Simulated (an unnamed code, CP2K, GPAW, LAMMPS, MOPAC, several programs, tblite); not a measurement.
# What cheap methods get right for Zn2SeS, part 3 of 3

Aim: run Zn2SeS through methods of unlike cost and see what each gets.

Several programs; a static lattice, no spin polarisation.

## (7) GLLB-SC (model potential, GPAW 26.7.0)

GLLB-SC adds a derivative discontinuity to the Kohn-Sham gap; it has no energy to relax with.

Contents of run.py:

```python
import json
from ase import Atoms
from gpaw import GPAW, PW, FermiDirac

atoms = Atoms(['Zn', 'Zn', 'Se', 'S'],
              cell=[[1.953922, 1.128097, 6.387267], [-1.953922, 1.128097, 6.387267], [0.0, -2.256195, 6.387267]],
              scaled_positions=[[0.003774, 0.003774, 0.003774], [0.496394, 0.496394, 0.496394], [0.624441, 0.624441, 0.624441], [0.12539, 0.12539, 0.12539]],
              pbc=True)
calc = GPAW(mode=PW(400), xc='GLLBSC', kpts={'size': (6, 6, 6), 'gamma': True},
            occupations=FermiDirac(0.02), maxiter=100, legacy_gpaw=True, txt='gpaw.txt')
atoms.calc = calc
res = {'energy': atoms.get_potential_energy(force_consistent=True)}
res['electrons'] = calc.get_number_of_electrons()
res['k'] = calc.get_ibz_k_points().tolist()
res['levels'] = [calc.get_eigenvalues(kpt=i).tolist() for i in range(len(res['k']))]
points = [[0.0, 0.0, 0.0], [-0.5, -0.5, -0.5], [-0.5, -0.187462, -0.812538], [-0.187462, 0.187462, -0.5], [0.0, 0.0, -0.5], [0.0, 0.343731, -0.343731], [-0.343731, 0.0, -0.656269], [-0.5, 0.0, -0.5]]
bands = calc.fixed_density(kpts=points, symmetry='off', nbands=round(res['electrons']) // 2 + 6, convergence={'bands': -2}, txt='bands.txt')
res['points'] = [bands.get_eigenvalues(kpt=i).tolist() for i in range(len(points))]
homo, lumo = bands.get_homo_lumo()
potential = calc.hamiltonian.xc.response.calculate_discontinuity_potential(homo, lumo)
res['discontinuity'] = bands.hamiltonian.xc.response.calculate_discontinuity(potential)
json.dump(res, open('results.json', 'w'))
print('free energy (eV):', round(res['energy'], 5))
```

Command:

```console
$ python run.py
```

Log, cut to the lines that bear on the results:

```text
[...]
  mode: {ecut: 400.0,
[...]
    cutoffs:
[...]
  Cutoff energy: 400.000 eV
[...]
  Total Charge: 0.000000
[...]
Number of atoms: 4
[...]
Number of bands in calculation: 26
Number of valence electrons: 36
[...]
iter:   1   -14.851553
[...]
iter:  17   -13.651439c  -7.73c -4.82c
Converged after 17 iterations.
Dipole moment: (-0.000000, 0.000017, -27.526380) |e|*Ang
Energy contributions relative to reference atoms: (reference = -174541.841941)
Kinetic:        +99.373769
Potential:      -89.941988
External:        +0.000000
XC:             -23.670662
Entropy (-ST):   -0.000000
Local:           +0.587442
SIC:             +0.000000
--------------------------
Free energy:    -13.651439
Extrapolated:   -13.651439
GLLBSC response reference energy: 2.67271 eV (from HOMO)
[...]
 Kpt  Band  Eigenvalues  Occupancy
  0    16      2.67274    2.00000
  0    17      2.67277    2.00000
  0    18      4.54646    0.00000
  0    19      5.76751    0.00000
  1    16      2.15980    2.00000
  1    17      2.27207    2.00000
  1    18      5.77678    0.00000
  1    19      6.84814    0.00000
Fermi level: 3.59675
Gap: 1.874 eV
Transition (v -> c):
  (s=0, k=0, n=17, [0.00, 0.00, 0.00]) -> (s=0, k=0, n=18, [0.00, 0.00, 0.00])
No difference between direct/indirect transitions
free energy (eV): -13.65144
```

Kohn-Sham gap 1.87 eV; with the derivative discontinuity of 0.75 eV the gap is 2.62 eV.

## (8) PBE (plane waves, the unnamed code)

Contents of input.yaml:

```yaml
crystal:
  lattice:
    - [1.9539220132, 1.1280974003, 6.3872668819]
    - [-1.9539220132, 1.1280974003, 6.3872668819]
    - [0.0, -2.2561948007, 6.3872668818]
  atoms:
    - { symbol: Zn, position: [0.0037738626, 0.0037738626, 0.0037738626] }
    - { symbol: Zn, position: [0.4963944496, 0.4963944496, 0.4963944496] }
    - { symbol: Se, position: [0.6244411019, 0.6244411019, 0.6244411019] }
    - { symbol: S, position: [0.1253895859, 0.1253895859, 0.1253895859] }
kpoints:
  mp_grid: { grid: [8, 8, 8] }
  band_path:
    path:
      - [0.0, 0.0, 0.0]
      - [-0.5, -0.5, -0.5]
      - [-0.5, -0.1874622838, -0.8125377162]
      - [-0.1874622838, 0.1874622838, -0.5]
      - [0.0, 0.0, -0.5]
      - [0.0, 0.3437311419, -0.3437311419]
      - [-0.3437311419, 0.0, -0.6562688581]
      - [-0.5, 0.0, -0.5]
    npoints: 1
hamiltonian:
  xc: pbe
scf:
  occupations: { method: fixed }
  n_extra_bands: 5
output:
  forces: true
  stress: true
  eigenvalues: true
```

Command:

```console
$ dft run input.yaml --threads 2 --pin off --max-ram 2764MiB --backend cpu --events-out ev --progress --plain --runs-dir out
```

Log:

```text
Warning: RAYON_NUM_THREADS=2 ignored (pool sized by the plan → 2); use --threads N
basis.fft_grid_basis auto: the FFT boxes are laid along the combinations [[1, 0, -1], [0, 1, -1], [0, 0, 1]] of the cell's own vectors, 3.908, 3.908 and 6.774 Å long. The dense box has 27×27×48 points. Along the cell's own vectors, as sized, it would have 48×48×48, 3.16 times as many. Of the 6 symmetry operations that the crystal satisfies within crystal.symmetry.tolerance (time reversal apart; of a slab, those that keep its plane) the dense box along the cell's own vectors carries 6, and the one as laid loses 4 of those. basis.fft_grid_basis: typed keeps the cell's own vectors: state it where this run's energies or levels are differenced outside the engine with another run's, or held beside a run that keeps those vectors.
scf.n_extra_bands = 5 over 23 filled bands (N_el = 46.0): the run solves 28 bands
Engine: dft, aarch64-unknown-linux-gnu
Pseudopotentials: kind: paw
Pseudopotential: Zn, paw, valence charge 12, recommended cutoff 420 eV (normal), Zn.paw
Pseudopotential: Se, paw, valence charge 16, recommended cutoff 420 eV (normal), Se.paw
Pseudopotential: S, paw, valence charge 6, recommended cutoff 420 eV (normal), S.paw
Functional definition: PBE
  parameter kappa = 0.804
  parameter beta = 0.06672455060314922
  exchange = pbe_x(kappa = kappa, mu = beta*pi^2/3)
  correlation = pbe_c(beta = beta)
Crystal: 4 atoms, lattice volume = 84.473 Å³
Basis set: ecut = 420 eV, 1701 PW (Γ), FFT grids on a1−a3, a2−a3, a3, exchange–correlation on 54×54×96 points (8 copies of the dense FFT grid, shifted against one another)
Bands: 28, of which v1, the nominal top of the filled ones, is band 23 counted from 1 (22 counted from 0)
Symmetry: 6 space group operations
Space group: R3m (ITA 160), of the structure as read, at distance tolerance 4.4e-5 Å
k-points: 65 of 512 (time reversal used)
Non-local potential: Zn, projectors of the file, l = 0: 2, l = 1: 2, l = 2: 3, l = 3: 1
Non-local potential: Se, projectors of the file, l = 0: 2, l = 1: 2, l = 2: 3, l = 3: 1
Non-local potential: S, projectors of the file, l = 0: 2, l = 1: 2, l = 2: 2
PAW form: soft (Blöchl's): semilocal exchange-correlation on the pseudo side does not see the compensation charge
PAW one-centre angular grid: Zn, 590 points (default); XC on 64 Gauss nodes
PAW one-centre angular grid: Se, 590 points (default); XC on 64 Gauss nodes
PAW one-centre angular grid: S, 110 points (default); XC on 64 Gauss nodes
Initial density: superposition of atomic densities (neutral atoms: chi_scale 0, normalization atom), corrected by the library's trained network
Initial wavefunctions: pseudopotential atomic-orbital guess
Functional: x = pbe(κ = 0.804, μ = 0.2195149727645171), c = pbe(β = 0.06672455060314922)
SCF iter   1: F=—  HF=-13012.201657 eV  |F-HF|=—  |Δ(HF+E_count)|=         —  Δρ=7.43e-4  dr2=7.30e-4  ethr=1.77e-3  ⟨swp⟩=4.9  Hψ=7335  notcnv=0  defer=189
preconditioner: auto → Resta (q_TF=auto, 2.465 Å⁻¹)  ε∞=5.9  [insulator: Δε(μ)=1.481 eV  Ē_g=10.916 eV  n_scr=22 (ndim 8)  ℏωp=24.2 eV  f_vac=0.070  ε∞_Penn≈5.9]
SCF iter   2: F=—  HF=-13012.201456 eV  |F-HF|=—  |Δ(HF+E_count)|=   2.01e-4  Δρ=4.74e-4  dr2=2.67e-4  ethr=1.59e-6  ⟨swp⟩=2.0  Hψ=3965  notcnv=0  defer=195
SCF iter   3: F=—  HF=-13012.201513 eV  |F-HF|=—  |Δ(HF+E_count)|=   5.63e-5  Δρ=3.33e-4  dr2=4.84e-5  ethr=5.80e-7  ⟨swp⟩=2.0  Hψ=3380  notcnv=0  defer=195
SCF iter   4: F=—  HF=-13012.201464 eV  |F-HF|=—  |Δ(HF+E_count)|=   4.84e-5  Δρ=9.20e-5  dr2=7.27e-6  ethr=1.05e-7  ⟨swp⟩=2.0  Hψ=3250  notcnv=0  defer=71
SCF iter   5: F=—  HF=-13012.201493 eV  |F-HF|=—  |Δ(HF+E_count)|=   2.90e-5  Δρ=5.60e-5  dr2=3.03e-6  ethr=1.58e-8  ⟨swp⟩=2.0  Hψ=3255  notcnv=0  defer=71
SCF iter   6: F=—  HF=-13012.201493 eV  |F-HF|=—  |Δ(HF+E_count)|=   1.67e-7  Δρ=1.99e-5  dr2=7.41e-7  ethr=6.58e-9  ⟨swp⟩=2.0  Hψ=3250  notcnv=0  defer=71
SCF iter   7: F=-13012.201494 eV  HF=-13012.201493 eV  |F-HF|=5.81e-8  |Δ(HF+E_count)|=   3.12e-7  Δρ=6.20e-6  dr2=5.49e-8  ethr=2.17e-10  ⟨swp⟩=8.2  Hψ=11076  notcnv=0
SCF 1 converged in 7 iterations: F = -13012.201494 eV  dr2 = 5.49e-8
NSCF: frozen V_eff on 8 k-points
SCF converged after 7 iterations
Free energy (F): -13012.201494 eV
Harris-Foulkes:  -13012.201493 eV  (|F-HF|=5.81e-8)
Internal energy: -13012.201494 eV  (E = F + TS)
E sigma→0 (E₀):  -13012.201494 eV
Fermi energy:    6.551442 eV
--- Per-component energies (eV) ---
  E_band       = -374.728024
  E_kinetic    = 488.665480
  E_local      = -6652.398707  (includes V_loc(G=0)·N_el)
  E_nonlocal   = 660.943608
  E_hartree    = 2999.086703
  E_xc         = -476.054665
  E_vxc        = -290.046423  (∫ρ·V_xc dr)
  E_paw        = -6167.664975  (= ΣΔE_a)
  E_vpaw       = -580.068304  (= ΣTr[D̂ρ^β])
  E_aug_tail   = -0.001272  (compensation charges beyond the density's cutoff)
  E_ewald      = -3864.777665
  E_smearing   = -0.000000  (= −TS)
  E_closure    = 0.000000  (closes the sum)
  Σ components = -13012.201494   (vs F -13012.201494, Δ=0.00e0)
--- Forces (eV/Å), atoms counted from 1 ---
  atom   1  Zn     0.00000000    -0.00000000     0.02295927
  atom   2  Zn     0.00000000     0.00000000    -0.01940773
  atom   3  Se     0.00000000     0.00000000    -0.02270302
  atom   4  S      0.00000000    -0.00000000     0.01916743
  max |Σ_I F_I| component: 1.59e-5 eV/Å
--- Stress (GPa, compression-positive) ---
        2.205225       0.000000       0.000000
        0.000000       2.205225      -0.000000
        0.000000      -0.000000       2.225401
  P = ⅓ Tr σ = 2.2120 GPa (22.120 kbar)
--- Band table (eV; the first three rows and the last of 65) ---
[... 4 lines left out ...]
```

Run time: 10 s. Hardware: 2 threads of Arm Neoverse V1, shared host; peak memory 0.41 GiB.

Gap 1.48 eV; pressure 2.2 GPa.

An earlier relaxation at this level, not shown, gives 21.82 Å³ an atom.

Further single points at scaled volumes (its own cell, shape and fractional coordinates held; logs not shown):

```
volume (Å³/atom)  energy (meV/atom, from the lowest)
           20.51                                17.3
           21.17                                 4.1
           21.82                                 0.0
           22.48                                 3.6
           23.13                                13.7
```

A third-order Birch-Murnaghan fit gives V₀ = 21.83 Å³ an atom and B₀ = 63 GPa, with shape and fractional coordinates held.

## (9) r2SCAN (plane waves, the unnamed code)

input.yaml, as its differences from that of step 8:

```diff
@@ -24,3 +24,3 @@
 hamiltonian:
-  xc: pbe
+  xc: r2scan
 scf:
```

Command:

```console
$ dft run input.yaml --threads 2 --pin off --max-ram 2764MiB --backend cpu --events-out ev --progress --plain --runs-dir out
```

Log, cut to the lines that bear on the results:

```text
Warning: RAYON_NUM_THREADS=2 ignored (pool sized by the plan → 2); use --threads N
[...]
scf.n_extra_bands = 5 over 23 filled bands (N_el = 46.0): the run solves 28 bands
[...]
[... 1 set-up line as earlier in the session ...]
Pseudopotential: Zn, paw, valence charge 12, recommended cutoff 500 eV (meta_gga), Zn.paw
Pseudopotential: Se, paw, valence charge 16, recommended cutoff 500 eV (meta_gga), Se.paw
[...]
  atom   1  Zn     0.00000000    -0.00000000     0.00027541
  atom   2  Zn     0.00000000     0.00000000    -0.00078531
  atom   3  Se     0.00000000    -0.00000000     0.00025005
  atom   4  S      0.00000000    -0.00000000     0.00025450
[...]
--- Stress (GPa, compression-positive) ---
       -0.006792      -0.000000       0.000000
        0.000000      -0.006792      -0.000000
       -0.000000      -0.000000      -0.005452
  P = ⅓ Tr σ = -0.0063 GPa (-0.063 kbar)
--- Band table (eV; the first three rows and the last of 65) ---
[... band rows left out ...]
[...]
```

Wall time 24 s (2 threads of Arm Neoverse V1, shared host); peak memory 0.56 GiB.

Gap 2.04 eV; pressure 0.0 GPa.

An earlier relaxation at this level, not shown, gives 21.12 Å³ an atom.

Further single points at scaled volumes (its own cell, shape and fractional coordinates held; logs not shown):

```
volume (Å³/atom)  energy (meV/atom, from the lowest)
           19.85                                19.0
           20.48                                 4.5
           21.12                                 0.0
           21.75                                 4.0
           22.39                                15.3
```

A third-order Birch-Murnaghan fit gives V₀ = 21.12 Å³ an atom and B₀ = 72 GPa, with shape and fractional coordinates held.

## (10) Cost against accuracy

Run the same way but not shown above: PM6, GFN1-xTB (tblite), PBE/DZVP, PBE/single-zeta, coarse PBE.

Gap and time are those of the single point on the reference cell; the volume comes from each method's relaxation, or else from its energy curve; the modulus is at fixed shape. Times are rough (shared host). GLLB-SC's gap includes its derivative discontinuity.

```
           method                 kind  gap (eV)  volume (Å³/atom)  B₀ (GPa)  atoms computed  CPU time
  CdTeZnSeHgS0.sw          force field         –             21.42        85               4         –
              PM6       semi-empirical      2.37                 –         –             108         –
              PM7       semi-empirical      1.93             21.37        80             108         –
GFN1-xTB (tblite)        tight binding      0.00                 –         –             108         –
GFN2-xTB (tblite)        tight binding      2.20             23.09        40             108         –
         PBE/DZVP          small basis      1.48             22.00        60               4         –
  PBE/single-zeta          small basis      1.44                 –         –               4         –
          PBE/SZV          small basis      1.92             21.97        74               4         –
       coarse PBE  low cutoff and mesh      1.53                 –         –               4     2.9 s
          GLLB-SC      model potential      2.62                 –         –               4         –
              PBE          plane waves      1.48             21.82        63               4      20 s
           r2SCAN          plane waves      2.04             21.12        72               4      48 s
```

## (11) Results

This closing draws on all 3 parts.

```
                                               quantity                                                           value
                                                 r2SCAN                           gap 2.04 eV, 21.12 Å³/atom, B₀ 72 GPa
         gap: nearest and farthest of the other methods  PM7, PBE/SZV (about 0.10 eV off); GFN1-xTB (tblite) (-2.04 eV)
      volume: nearest and farthest of the other methods                        PM7 (+1.2 %), GFN2-xTB (tblite) (+9.3 %)
bulk modulus: nearest and farthest of the other methods                       PBE/SZV (+3 %), GFN2-xTB (tblite) (-45 %)
```

**Reading.** For the gap (full PBE left aside), PM7, PBE/SZV tie for nearest to r2SCAN; GFN1-xTB (tblite) is farthest. Among the 5 methods compared for the volume (full PBE left aside), PM7 is nearest to r2SCAN and GFN2-xTB (tblite) farthest. For the bulk modulus, of the 5 methods compared (full PBE left aside), PBE/SZV comes nearest to r2SCAN and GFN2-xTB (tblite) is farthest. Classical potentials are fitted to lattice constants of common crystals, so a close volume there is built in, not predicted. A minimal basis or a coarse cutoff and mesh shifts results by its own error, so closeness to r2SCAN can be chance. Cluster runs see only the k-points that fold onto the zone centre, so their gaps can miss the band edges. GLLB-SC is compared with its derivative discontinuity added. No volume is given for PM6, GFN1-xTB (tblite), PBE/single-zeta, coarse PBE, which can hide a larger miss. GFN1-xTB (tblite) disagrees with r2SCAN even on whether there is a gap. r2SCAN is a yardstick, not the truth: it usually gives gaps below the measured ones.
